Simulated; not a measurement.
# CuHO (singlet): PBE, r2SCAN, PBE0, B3LYP, wB97M-V, B2PLYP over vertical spin and charge gaps and displaced geometries, def2-SVP

How well do these functionals follow the top wave-function level for CuHO (singlet) over vertical spin and charge gaps and displaced geometries?

Computed with an electronic-structure code, Gaussian basis. Level: def2-SVP, all electrons in the functionals, frozen cores in the correlation of double hybrids and RPA.

To be run: PBE, r2SCAN, PBE0, B3LYP, wB97M-V, B2PLYP, at charge 0, singlet; charge 0, triplet; charge 1, doublet; displaced geometry v1; displaced geometry v2.

21 further runs of the same task are left out: 3 for a known fault of the program, 8 that didn't finish, 10 set aside as unsound or not needed.

## Step 1: The geometry

The geometry is a PBE0/def2-TZVP stationary point (not a proven minimum).

3 atoms, charge 0, spin multiplicity 1.

Atoms are counted from 1 here; the program's logs count them from 0.

Bond lengths: Cu1–O2 1.785 Å, O2–H3 0.961 Å. Angles: Cu1–O2–H3 109.0°.

No dispersion term is added; wB97M-V holds VV10 nonlocal correlation. B3LYP takes the VWN-RPA correlation.

The geometry shown and the zero of energy belong to the point charge 0, singlet. The yardstick, UCCSD(T), and other wave-function levels (R restricted, U unrestricted, valence and pair active spaces) come from earlier runs.

## Step 2: PBE, charge 0, singlet

File in.yaml:

```yaml
crystal:
  periodic: [false, false, false]
  atoms:
    - {symbol: Cu, position_ang: [0.000000, 0.014661, 0.380674]}
    - {symbol: O, position_ang: [0.000000, -0.107274, -1.400192]}
    - {symbol: H, position_ang: [0.000000, 0.778503, -1.774019]}
basis:
  gaussian: {orbitals: def2-SVP}
magnetization: {spin_polarized: true, initial_magnetization: 0}
hamiltonian: {xc: {name: PBE}}
output: {orbitals: {seedname: orbitals}}
```

Started as:

```bash
dft run in.yaml --threads 1 --pin off --events-out ev --progress --plain --max-ram 2393MiB
```

What it wrote, cut to the lines that bear on the results:

```text
Functional definition: PBE
  name "PBE"
  cite "Perdew, Burke & Ernzerhof, Phys. Rev. Lett. 77, 3865 (1996) doi:10.1103/PhysRevLett.77.3865"
  parent pbe
[...]
585 factors; their error is unknown
[...]
mean field -46686.26382473 eV, -1715.6885504728 hartree, gradient 3.5e-5 eV, S^2 0.000000; 9 other end points of the search recorded, 0 dependent functions left out
reference -46686.26387419 eV, -1715.6885522903 hartree; 19, 19 occupied and 31, 31 virtual orbitals, 585 factors
Total energy: -46686.26387419 eV, -1715.6885522903 hartree
```

It took 7.5 s on 1 thread of Arm Neoverse V2, shared host.

From the report: ⟨S²⟩ of the determinant 0.000 (pure singlet: 0.00).

## Step 3: PBE, charge 0, triplet

in.yaml, as its differences from that of step 2:

```diff
@@ -8,3 +8,3 @@
   gaussian: {orbitals: def2-SVP}
-magnetization: {spin_polarized: true, initial_magnetization: 0}
+magnetization: {spin_polarized: true, initial_magnetization: 2}
 hamiltonian: {xc: {name: PBE}}
```

The command is unchanged.

What it wrote, cut to the lines that bear on the results:

```text
Functional definition: PBE
  name "PBE"
  cite "Perdew, Burke & Ernzerhof, Phys. Rev. Lett. 77, 3865 (1996) doi:10.1103/PhysRevLett.77.3865"
  parent pbe
[...]
585 factors; their error is unknown
[...]
mean field -46684.68597216 eV, -1715.6305654601 hartree, gradient 2.5e-6 eV, S^2 2.002437; 9 other end points of the search recorded, 0 dependent functions left out
reference -46684.68602294 eV, -1715.6305673264 hartree; 20, 18 occupied and 30, 32 virtual orbitals, 585 factors
Total energy: -46684.68602294 eV, -1715.6305673264 hartree
```

Wall time 11 s (1 thread of Arm Neoverse V2, shared host).

From the report: ⟨S²⟩ of the determinant 2.002 (pure triplet: 2.00).

From charge 0, singlet: +152.2 kJ/mol.

## Step 4: PBE, charge 1, doublet

in.yaml, as its differences from that of step 3:

```diff
@@ -8,3 +8,4 @@
   gaussian: {orbitals: def2-SVP}
-magnetization: {spin_polarized: true, initial_magnetization: 2}
+total_charge: 1
+magnetization: {spin_polarized: true, initial_magnetization: 1}
 hamiltonian: {xc: {name: PBE}}
```

Same command.

What it wrote, cut to the lines that bear on the results:

```text
Functional definition: PBE
  name "PBE"
  cite "Perdew, Burke & Ernzerhof, Phys. Rev. Lett. 77, 3865 (1996) doi:10.1103/PhysRevLett.77.3865"
  parent pbe
[...]
585 factors; their error is unknown
[...]
mean field -46677.59178108 eV, -1715.3698587468 hartree, gradient 1.1e-5 eV, S^2 0.752872; 7 other end points of the search recorded, 0 dependent functions left out
reference -46677.59187420 eV, -1715.3698621688 hartree; 19, 18 occupied and 31, 32 virtual orbitals, 585 factors
Total energy: -46677.59187420 eV, -1715.3698621688 hartree
```

Run time: 8 s. Hardware: 1 thread of Arm Neoverse V2, shared host.

From the report: ⟨S²⟩ of the determinant 0.753 (pure doublet: 0.75).

From charge 0, singlet: +836.7 kJ/mol.

## Step 5: PBE, displaced geometry v1

File in.yaml:

```yaml
crystal:
  periodic: [false, false, false]
  atoms:
    - {symbol: Cu, position_ang: [-0.000424, 0.017327, 0.383562]}
    - {symbol: O, position_ang: [-0.001257, -0.120751, -1.408457]}
    - {symbol: H, position_ang: [0.046707, 0.824336, -1.824897]}
basis:
  gaussian: {orbitals: def2-SVP}
magnetization: {spin_polarized: true, initial_magnetization: 0}
hamiltonian: {xc: {name: PBE}}
output: {orbitals: {seedname: orbitals}}
```

Launched as before.

What it wrote, cut to the lines that bear on the results:

```text
Functional definition: PBE
  name "PBE"
  cite "Perdew, Burke & Ernzerhof, Phys. Rev. Lett. 77, 3865 (1996) doi:10.1103/PhysRevLett.77.3865"
  parent pbe
[...]
585 factors; their error is unknown
[...]
mean field -46686.19977373 eV, -1715.6861966419 hartree, gradient 3.9e-5 eV, S^2 0.000000; 10 other end points of the search recorded, 0 dependent functions left out
reference -46686.19982290 eV, -1715.6861984487 hartree; 19, 19 occupied and 31, 31 virtual orbitals, 585 factors
Total energy: -46686.19982290 eV, -1715.6861984487 hartree
```

Wall time 7 s (1 thread of Arm Neoverse V2, shared host).

From the report: ⟨S²⟩ of the determinant 0.000 (pure singlet: 0.00).

From charge 0, singlet: +6.2 kJ/mol.

## Step 6: PBE, displaced geometry v2

File in.yaml:

```yaml
crystal:
  periodic: [false, false, false]
  atoms:
    - {symbol: Cu, position_ang: [0.033851, 0.013299, 0.378329]}
    - {symbol: O, position_ang: [-0.131023, -0.100263, -1.390943]}
    - {symbol: H, position_ang: [-0.054402, 0.753091, -1.772951]}
basis:
  gaussian: {orbitals: def2-SVP}
magnetization: {spin_polarized: true, initial_magnetization: 0}
hamiltonian: {xc: {name: PBE}}
output: {orbitals: {seedname: orbitals}}
```

Same command.

What it wrote, cut to the lines that bear on the results:

```text
Functional definition: PBE
  name "PBE"
  cite "Perdew, Burke & Ernzerhof, Phys. Rev. Lett. 77, 3865 (1996) doi:10.1103/PhysRevLett.77.3865"
  parent pbe
[...]
585 factors; their error is unknown
[...]
mean field -46686.22810501 eV, -1715.6872377973 hartree, gradient 3.4e-5 eV, S^2 0.000000; 8 other end points of the search recorded, 0 dependent functions left out
reference -46686.22815446 eV, -1715.6872396142 hartree; 19, 19 occupied and 31, 31 virtual orbitals, 585 factors
Total energy: -46686.22815446 eV, -1715.6872396142 hartree
```

Wall time 7.5 s (1 thread of Arm Neoverse V2, shared host).

From the report: ⟨S²⟩ of the determinant 0.000 (pure singlet: 0.00).

From charge 0, singlet: +3.4 kJ/mol.

## Step 7: r2SCAN, charge 0, singlet

File in.yaml:

```yaml
crystal:
  periodic: [false, false, false]
  atoms:
    - {symbol: Cu, position_ang: [0.000000, 0.014661, 0.380674]}
    - {symbol: O, position_ang: [0.000000, -0.107274, -1.400192]}
    - {symbol: H, position_ang: [0.000000, 0.778503, -1.774019]}
basis:
  gaussian: {orbitals: def2-SVP}
magnetization: {spin_polarized: true, initial_magnetization: 0}
hamiltonian: {xc: {name: r2SCAN}}
```

Same command.

What it wrote, cut to the lines that bear on the results:

```text
Functional definition: r2SCAN
  name "r2SCAN"
  cite "Furness, Kaplan, Ning, Perdew & Sun, J. Phys. Chem. Lett. 11, 8208 (2020) doi:10.1021/acs.jpclett.0c02405"
  cite "Furness, Kaplan, Ning, Perdew & Sun, J. Phys. Chem. Lett. 11, 9248 (2020) doi:10.1021/acs.jpclett.0c03077"
  parent r2scan
[...]
585 factors; their error is unknown
[...]
mean field -46693.70715911 eV, -1715.9620879659 hartree, gradient 1.0e-5 eV, S^2 0.000000; 5 other end points of the search recorded, 0 dependent functions left out
reference -46693.70718169 eV, -1715.9620887955 hartree; 19, 19 occupied and 31, 31 virtual orbitals, 585 factors
Total energy: -46693.70718169 eV, -1715.9620887955 hartree
```

It took 8 s on 1 thread of Arm Neoverse V2, shared host.

From the report: ⟨S²⟩ of the determinant 0.000 (pure singlet: 0.00).

## Step 8: r2SCAN, charge 0, triplet

in.yaml, as its differences from that of step 7:

```diff
@@ -8,3 +8,4 @@
   gaussian: {orbitals: def2-SVP}
-magnetization: {spin_polarized: true, initial_magnetization: 0}
+magnetization: {spin_polarized: true, initial_magnetization: 2}
 hamiltonian: {xc: {name: r2SCAN}}
+output: {forces: true}
```

Same command.

What it wrote:

```text
Functional definition: r2SCAN
  name "r2SCAN"
  cite "Furness, Kaplan, Ning, Perdew & Sun, J. Phys. Chem. Lett. 11, 8208 (2020) doi:10.1021/acs.jpclett.0c02405"
  cite "Furness, Kaplan, Ning, Perdew & Sun, J. Phys. Chem. Lett. 11, 9248 (2020) doi:10.1021/acs.jpclett.0c03077"
  parent r2scan
  parameter k0 = 0.174
  parameter k1 = 0.065
  parameter a1 = 4.9479
  exchange = r2scan_x(k0 = k0, k1 = k1, a1 = a1)
  correlation = r2scan_c
585 factors; their error is unknown
mean field evaluation 1: about -46686.5005 eV, gradient 3.9e1 eV
mean field evaluation 2: about -46593.6122 eV, gradient 1.3e2 eV
mean field evaluation 4: about -46690.2934 eV, gradient 2.6e1 eV
mean field evaluation 8: about -46692.2641 eV, gradient 9.1e-2 eV
mean field evaluation 16: about -46692.2449 eV, gradient 5.5e-4 eV
mean field evaluation 32: about -46692.2907 eV, gradient 3.0e-2 eV
mean field evaluation 64: about -46692.2908 eV, gradient 6.4e-7 eV
mean field evaluation 96: about -46692.2907 eV, gradient 1.9e-4 eV
mean field evaluation 128: about -46692.2907 eV, gradient 9.9e-5 eV
mean field evaluation 160: about -46692.2907 eV, gradient 6.1e-2 eV
mean field evaluation 192: about -46692.2904 eV, gradient 3.3e-2 eV
mean field -46692.29083789 eV, -1715.9100391211 hartree, gradient 5.1e-9 eV, S^2 2.005608; 14 other end points of the search recorded, 0 dependent functions left out
the calculation of the forces begins
reference -46692.29086739 eV, -1715.9100402051 hartree; 20, 18 occupied and 30, 32 virtual orbitals, 585 factors
Total energy: -46692.29086739 eV, -1715.9100402051 hartree
Atom 0 at     0.000000     0.014661     0.380674 Å, force     0.000000    -0.051771     0.603875 eV/Å
Atom 1 at     0.000000    -0.107274    -1.400192 Å, force    -0.000000    -0.519780    -0.175447 eV/Å
Atom 2 at     0.000000     0.778503    -1.774019 Å, force     0.000000     0.571551    -0.428428 eV/Å
Dipole moment:    -0.006133     0.283669    -0.068358 e Å
```

Run time: 61 s. Hardware: 1 thread of Arm Neoverse V2, shared host.

From the report: ⟨S²⟩ of the determinant 2.006 (pure triplet: 2.00).

From charge 0, singlet: +136.7 kJ/mol.

## Step 9: r2SCAN, charge 1, doublet

in.yaml, as its differences from that of step 8:

```diff
@@ -8,4 +8,4 @@
   gaussian: {orbitals: def2-SVP}
-magnetization: {spin_polarized: true, initial_magnetization: 2}
+total_charge: 1
+magnetization: {spin_polarized: true, initial_magnetization: 1}
 hamiltonian: {xc: {name: r2SCAN}}
-output: {forces: true}
```

The command is unchanged.

What it wrote, cut to the lines that bear on the results:

```text
Functional definition: r2SCAN
  name "r2SCAN"
  cite "Furness, Kaplan, Ning, Perdew & Sun, J. Phys. Chem. Lett. 11, 8208 (2020) doi:10.1021/acs.jpclett.0c02405"
  cite "Furness, Kaplan, Ning, Perdew & Sun, J. Phys. Chem. Lett. 11, 9248 (2020) doi:10.1021/acs.jpclett.0c03077"
  parent r2scan
[...]
585 factors; their error is unknown
[...]
mean field -46685.15167412 eV, -1715.6476796917 hartree, gradient 9.8e-6 eV, S^2 0.755596; 7 other end points of the search recorded, 0 dependent functions left out
reference -46685.15172796 eV, -1715.6476816700 hartree; 19, 18 occupied and 31, 32 virtual orbitals, 585 factors
Total energy: -46685.15172796 eV, -1715.6476816700 hartree
```

Wall time 16 s (1 thread of Arm Neoverse V2, shared host).

From the report: ⟨S²⟩ of the determinant 0.756 (pure doublet: 0.75).

From charge 0, singlet: +825.5 kJ/mol.

## Step 10: r2SCAN, displaced geometry v1

File in.yaml:

```yaml
crystal:
  periodic: [false, false, false]
  atoms:
    - {symbol: Cu, position_ang: [-0.000424, 0.017327, 0.383562]}
    - {symbol: O, position_ang: [-0.001257, -0.120751, -1.408457]}
    - {symbol: H, position_ang: [0.046707, 0.824336, -1.824897]}
basis:
  gaussian: {orbitals: def2-SVP}
magnetization: {spin_polarized: true, initial_magnetization: 0}
hamiltonian: {xc: {name: r2SCAN}}
output: {forces: true}
```

The command is unchanged.

What it wrote, cut to the lines that bear on the results:

```text
Functional definition: r2SCAN
  name "r2SCAN"
  cite "Furness, Kaplan, Ning, Perdew & Sun, J. Phys. Chem. Lett. 11, 8208 (2020) doi:10.1021/acs.jpclett.0c02405"
  cite "Furness, Kaplan, Ning, Perdew & Sun, J. Phys. Chem. Lett. 11, 9248 (2020) doi:10.1021/acs.jpclett.0c03077"
  parent r2scan
[...]
585 factors; their error is unknown
[...]
reference -46693.60681352 eV, -1715.9584003335 hartree; 19, 19 occupied and 31, 31 virtual orbitals, 585 factors
Total energy: -46693.60681352 eV, -1715.9584003335 hartree
Atom 0 at    -0.000424     0.017327     0.383562 Å, force     0.005417     0.055842    -0.799756 eV/Å
Atom 1 at    -0.001257    -0.120751    -1.408457 Å, force     0.113130     2.265393    -0.445795 eV/Å
Atom 2 at     0.046707     0.824336    -1.824897 Å, force    -0.118547    -2.321235     1.245550 eV/Å
Dipole moment:     0.011428     0.279016     0.696907 e Å
```

It took 8.5 s on 1 thread of Arm Neoverse V2, shared host.

From the report: ⟨S²⟩ of the determinant 0.000 (pure singlet: 0.00).

From charge 0, singlet: +9.7 kJ/mol.

## Step 11: r2SCAN, displaced geometry v2

File in.yaml:

```yaml
crystal:
  periodic: [false, false, false]
  atoms:
    - {symbol: Cu, position_ang: [0.033851, 0.013299, 0.378329]}
    - {symbol: O, position_ang: [-0.131023, -0.100263, -1.390943]}
    - {symbol: H, position_ang: [-0.054402, 0.753091, -1.772951]}
basis:
  gaussian: {orbitals: def2-SVP}
magnetization: {spin_polarized: true, initial_magnetization: 0}
hamiltonian: {xc: {name: r2SCAN}}
output: {forces: true}
```

The command is unchanged.

What it wrote, cut to the lines that bear on the results:

```text
Functional definition: r2SCAN
  name "r2SCAN"
  cite "Furness, Kaplan, Ning, Perdew & Sun, J. Phys. Chem. Lett. 11, 8208 (2020) doi:10.1021/acs.jpclett.0c02405"
  cite "Furness, Kaplan, Ning, Perdew & Sun, J. Phys. Chem. Lett. 11, 9248 (2020) doi:10.1021/acs.jpclett.0c03077"
  parent r2scan
[...]
585 factors; their error is unknown
[...]
reference -46693.68380433 eV, -1715.9612296936 hartree; 19, 19 occupied and 31, 31 virtual orbitals, 585 factors
Total energy: -46693.68380433 eV, -1715.9612296936 hartree
Atom 0 at     0.033851     0.013299     0.378329 Å, force    -0.038379     0.033300    -0.501706 eV/Å
Atom 1 at    -0.131023    -0.100263    -1.390943 Å, force    -0.117573    -1.641657     1.085887 eV/Å
Atom 2 at    -0.054402     0.753091    -1.772951 Å, force     0.155952     1.608356    -0.584181 eV/Å
Dipole moment:     0.092444     0.261782     0.694031 e Å
```

Wall time 8 s (1 thread of Arm Neoverse V2, shared host).

From the report: ⟨S²⟩ of the determinant 0.000 (pure singlet: 0.00).

From charge 0, singlet: +2.3 kJ/mol.

## Step 12: PBE0, charge 0, singlet

File in.yaml:

```yaml
crystal:
  periodic: [false, false, false]
  atoms:
    - {symbol: Cu, position_ang: [0.000000, 0.014661, 0.380674]}
    - {symbol: O, position_ang: [0.000000, -0.107274, -1.400192]}
    - {symbol: H, position_ang: [0.000000, 0.778503, -1.774019]}
basis:
  gaussian: {orbitals: def2-SVP}
magnetization: {spin_polarized: true, initial_magnetization: 0}
hamiltonian: {xc: {name: PBE0}}
output: {orbitals: {seedname: orbitals}}
```

Launched as before.

What it wrote, cut to the lines that bear on the results:

```text
Functional definition: PBE0
  name "PBE0"
  cite "Adamo & Barone, J. Chem. Phys. 110, 6158 (1999) doi:10.1063/1.478522"
  cite "Perdew, Burke & Ernzerhof, Phys. Rev. Lett. 77, 3865 (1996) doi:10.1103/PhysRevLett.77.3865"
  parent pbe
[...]
528 factors; integrals over basis functions are off by at most 7.4e-4 eV
[...]
mean field -46686.27474368 eV, -1715.6889517367 hartree, gradient 4.4e-5 eV, S^2 0.000000; 2 other end points of the search recorded, 0 dependent functions left out
reference -46686.27478228 eV, -1715.6889531553 hartree; 19, 19 occupied and 31, 31 virtual orbitals, 528 factors
Total energy: -46686.27478228 eV, -1715.6889531553 hartree
```

Wall time 2.4 s (1 thread of Arm Neoverse V2, shared host).

From the report: ⟨S²⟩ of the determinant 0.000 (pure singlet: 0.00).

## Step 13: PBE0, charge 0, triplet

in.yaml, as its differences from that of step 12:

```diff
@@ -8,4 +8,4 @@
   gaussian: {orbitals: def2-SVP}
-magnetization: {spin_polarized: true, initial_magnetization: 0}
+magnetization: {spin_polarized: true, initial_magnetization: 2}
 hamiltonian: {xc: {name: PBE0}}
-output: {orbitals: {seedname: orbitals}}
+output: {forces: true, orbitals: {seedname: orbitals}}
```

Same command.

What it wrote:

```text
Functional definition: PBE0
  name "PBE0"
  cite "Adamo & Barone, J. Chem. Phys. 110, 6158 (1999) doi:10.1063/1.478522"
  cite "Perdew, Burke & Ernzerhof, Phys. Rev. Lett. 77, 3865 (1996) doi:10.1103/PhysRevLett.77.3865"
  parent pbe
  parameter a = 0.25
  parameter kappa = 0.804
  parameter beta = 0.06672455060314922
  exchange = (1 - a)*pbe_x(kappa = kappa, mu = beta*pi^2/3) + a*exact_x
  correlation = pbe_c(beta = beta)
528 factors; integrals over basis functions are off by at most 7.4e-4 eV
mean field evaluation 1: about -46680.5133 eV, gradient 3.3e1 eV
mean field evaluation 2: about -46647.9592 eV, gradient 8.7e1 eV
mean field evaluation 4: about -46684.3942 eV, gradient 5.6e0 eV
mean field evaluation 8: about -46684.6488 eV, gradient 2.5e-1 eV
mean field evaluation 16: about -46684.6512 eV, gradient 7.5e-3 eV
mean field evaluation 32: about -46684.6512 eV, gradient 6.6e-6 eV
mean field evaluation 64: about -46684.5929 eV, gradient 4.3e0 eV
mean field -46684.65117812 eV, -1715.6292868028 hartree, gradient 2.3e-10 eV, S^2 2.002484; 5 other end points of the search recorded, 0 dependent functions left out
the calculation of the forces begins
reference -46684.65121623 eV, -1715.6292882034 hartree; 20, 18 occupied and 30, 32 virtual orbitals, 528 factors
Total energy: -46684.65121623 eV, -1715.6292882034 hartree
Atom 0 at     0.000000     0.014661     0.380674 Å, force     0.000000    -0.108693     0.288440 eV/Å
Atom 1 at     0.000000    -0.107274    -1.400192 Å, force    -0.000000    -0.122823     0.067503 eV/Å
Atom 2 at     0.000000     0.778503    -1.774019 Å, force     0.000000     0.231516    -0.355942 eV/Å
Dipole moment:    -0.000000     0.295533     0.138958 e Å
```

It took 11 s on 1 thread of Arm Neoverse V2, shared host.

From the report: ⟨S²⟩ of the determinant 2.002 (pure triplet: 2.00).

From charge 0, singlet: +156.7 kJ/mol.

## Step 14: PBE0, charge 1, doublet

in.yaml, as its differences from that of step 13:

```diff
@@ -8,4 +8,5 @@
   gaussian: {orbitals: def2-SVP}
-magnetization: {spin_polarized: true, initial_magnetization: 2}
+total_charge: 1
+magnetization: {spin_polarized: true, initial_magnetization: 1}
 hamiltonian: {xc: {name: PBE0}}
-output: {forces: true, orbitals: {seedname: orbitals}}
+output: {orbitals: {seedname: orbitals}}
```

Launched as before.

What it wrote, cut to the lines that bear on the results:

```text
Functional definition: PBE0
  name "PBE0"
  cite "Adamo & Barone, J. Chem. Phys. 110, 6158 (1999) doi:10.1063/1.478522"
  cite "Perdew, Burke & Ernzerhof, Phys. Rev. Lett. 77, 3865 (1996) doi:10.1103/PhysRevLett.77.3865"
  parent pbe
[...]
528 factors; integrals over basis functions are off by at most 7.4e-4 eV
[...]
mean field -46677.64350265 eV, -1715.3717594791 hartree, gradient 9.6e-6 eV, S^2 0.756082; 2 other end points of the search recorded, 0 dependent functions left out
reference -46677.64357602 eV, -1715.3717621755 hartree; 19, 18 occupied and 31, 32 virtual orbitals, 528 factors
Total energy: -46677.64357602 eV, -1715.3717621755 hartree
```

Wall time 3.3 s (1 thread of Arm Neoverse V2, shared host).

From the report: ⟨S²⟩ of the determinant 0.756 (pure doublet: 0.75).

From charge 0, singlet: +832.8 kJ/mol.

## Step 15: PBE0, displaced geometry v1

File in.yaml:

```yaml
crystal:
  periodic: [false, false, false]
  atoms:
    - {symbol: Cu, position_ang: [-0.000424, 0.017327, 0.383562]}
    - {symbol: O, position_ang: [-0.001257, -0.120751, -1.408457]}
    - {symbol: H, position_ang: [0.046707, 0.824336, -1.824897]}
basis:
  gaussian: {orbitals: def2-SVP}
magnetization: {spin_polarized: true, initial_magnetization: 0}
hamiltonian: {xc: {name: PBE0}}
output: {forces: true, orbitals: {seedname: orbitals}}
```

Launched as before.

What it wrote, cut to the lines that bear on the results:

```text
Functional definition: PBE0
  name "PBE0"
  cite "Adamo & Barone, J. Chem. Phys. 110, 6158 (1999) doi:10.1063/1.478522"
  cite "Perdew, Burke & Ernzerhof, Phys. Rev. Lett. 77, 3865 (1996) doi:10.1103/PhysRevLett.77.3865"
  parent pbe
[...]
526 factors; integrals over basis functions are off by at most 1.7e-3 eV
[...]
reference -46686.16337512 eV, -1715.6848590174 hartree; 19, 19 occupied and 31, 31 virtual orbitals, 526 factors
Total energy: -46686.16337512 eV, -1715.6848590174 hartree
Atom 0 at    -0.000424     0.017327     0.383562 Å, force     0.004071     0.052699    -0.442311 eV/Å
Atom 1 at    -0.001257    -0.120751    -1.408457 Å, force     0.125950     2.498438    -0.846344 eV/Å
Atom 2 at     0.046707     0.824336    -1.824897 Å, force    -0.130021    -2.551138     1.288655 eV/Å
Dipole moment:     0.011740     0.291217     0.783820 e Å
```

It took 2.6 s on 1 thread of Arm Neoverse V2, shared host.

From the report: ⟨S²⟩ of the determinant 0.000 (pure singlet: 0.00).

From charge 0, singlet: +10.7 kJ/mol.

(Continued in part 2 of 3.)
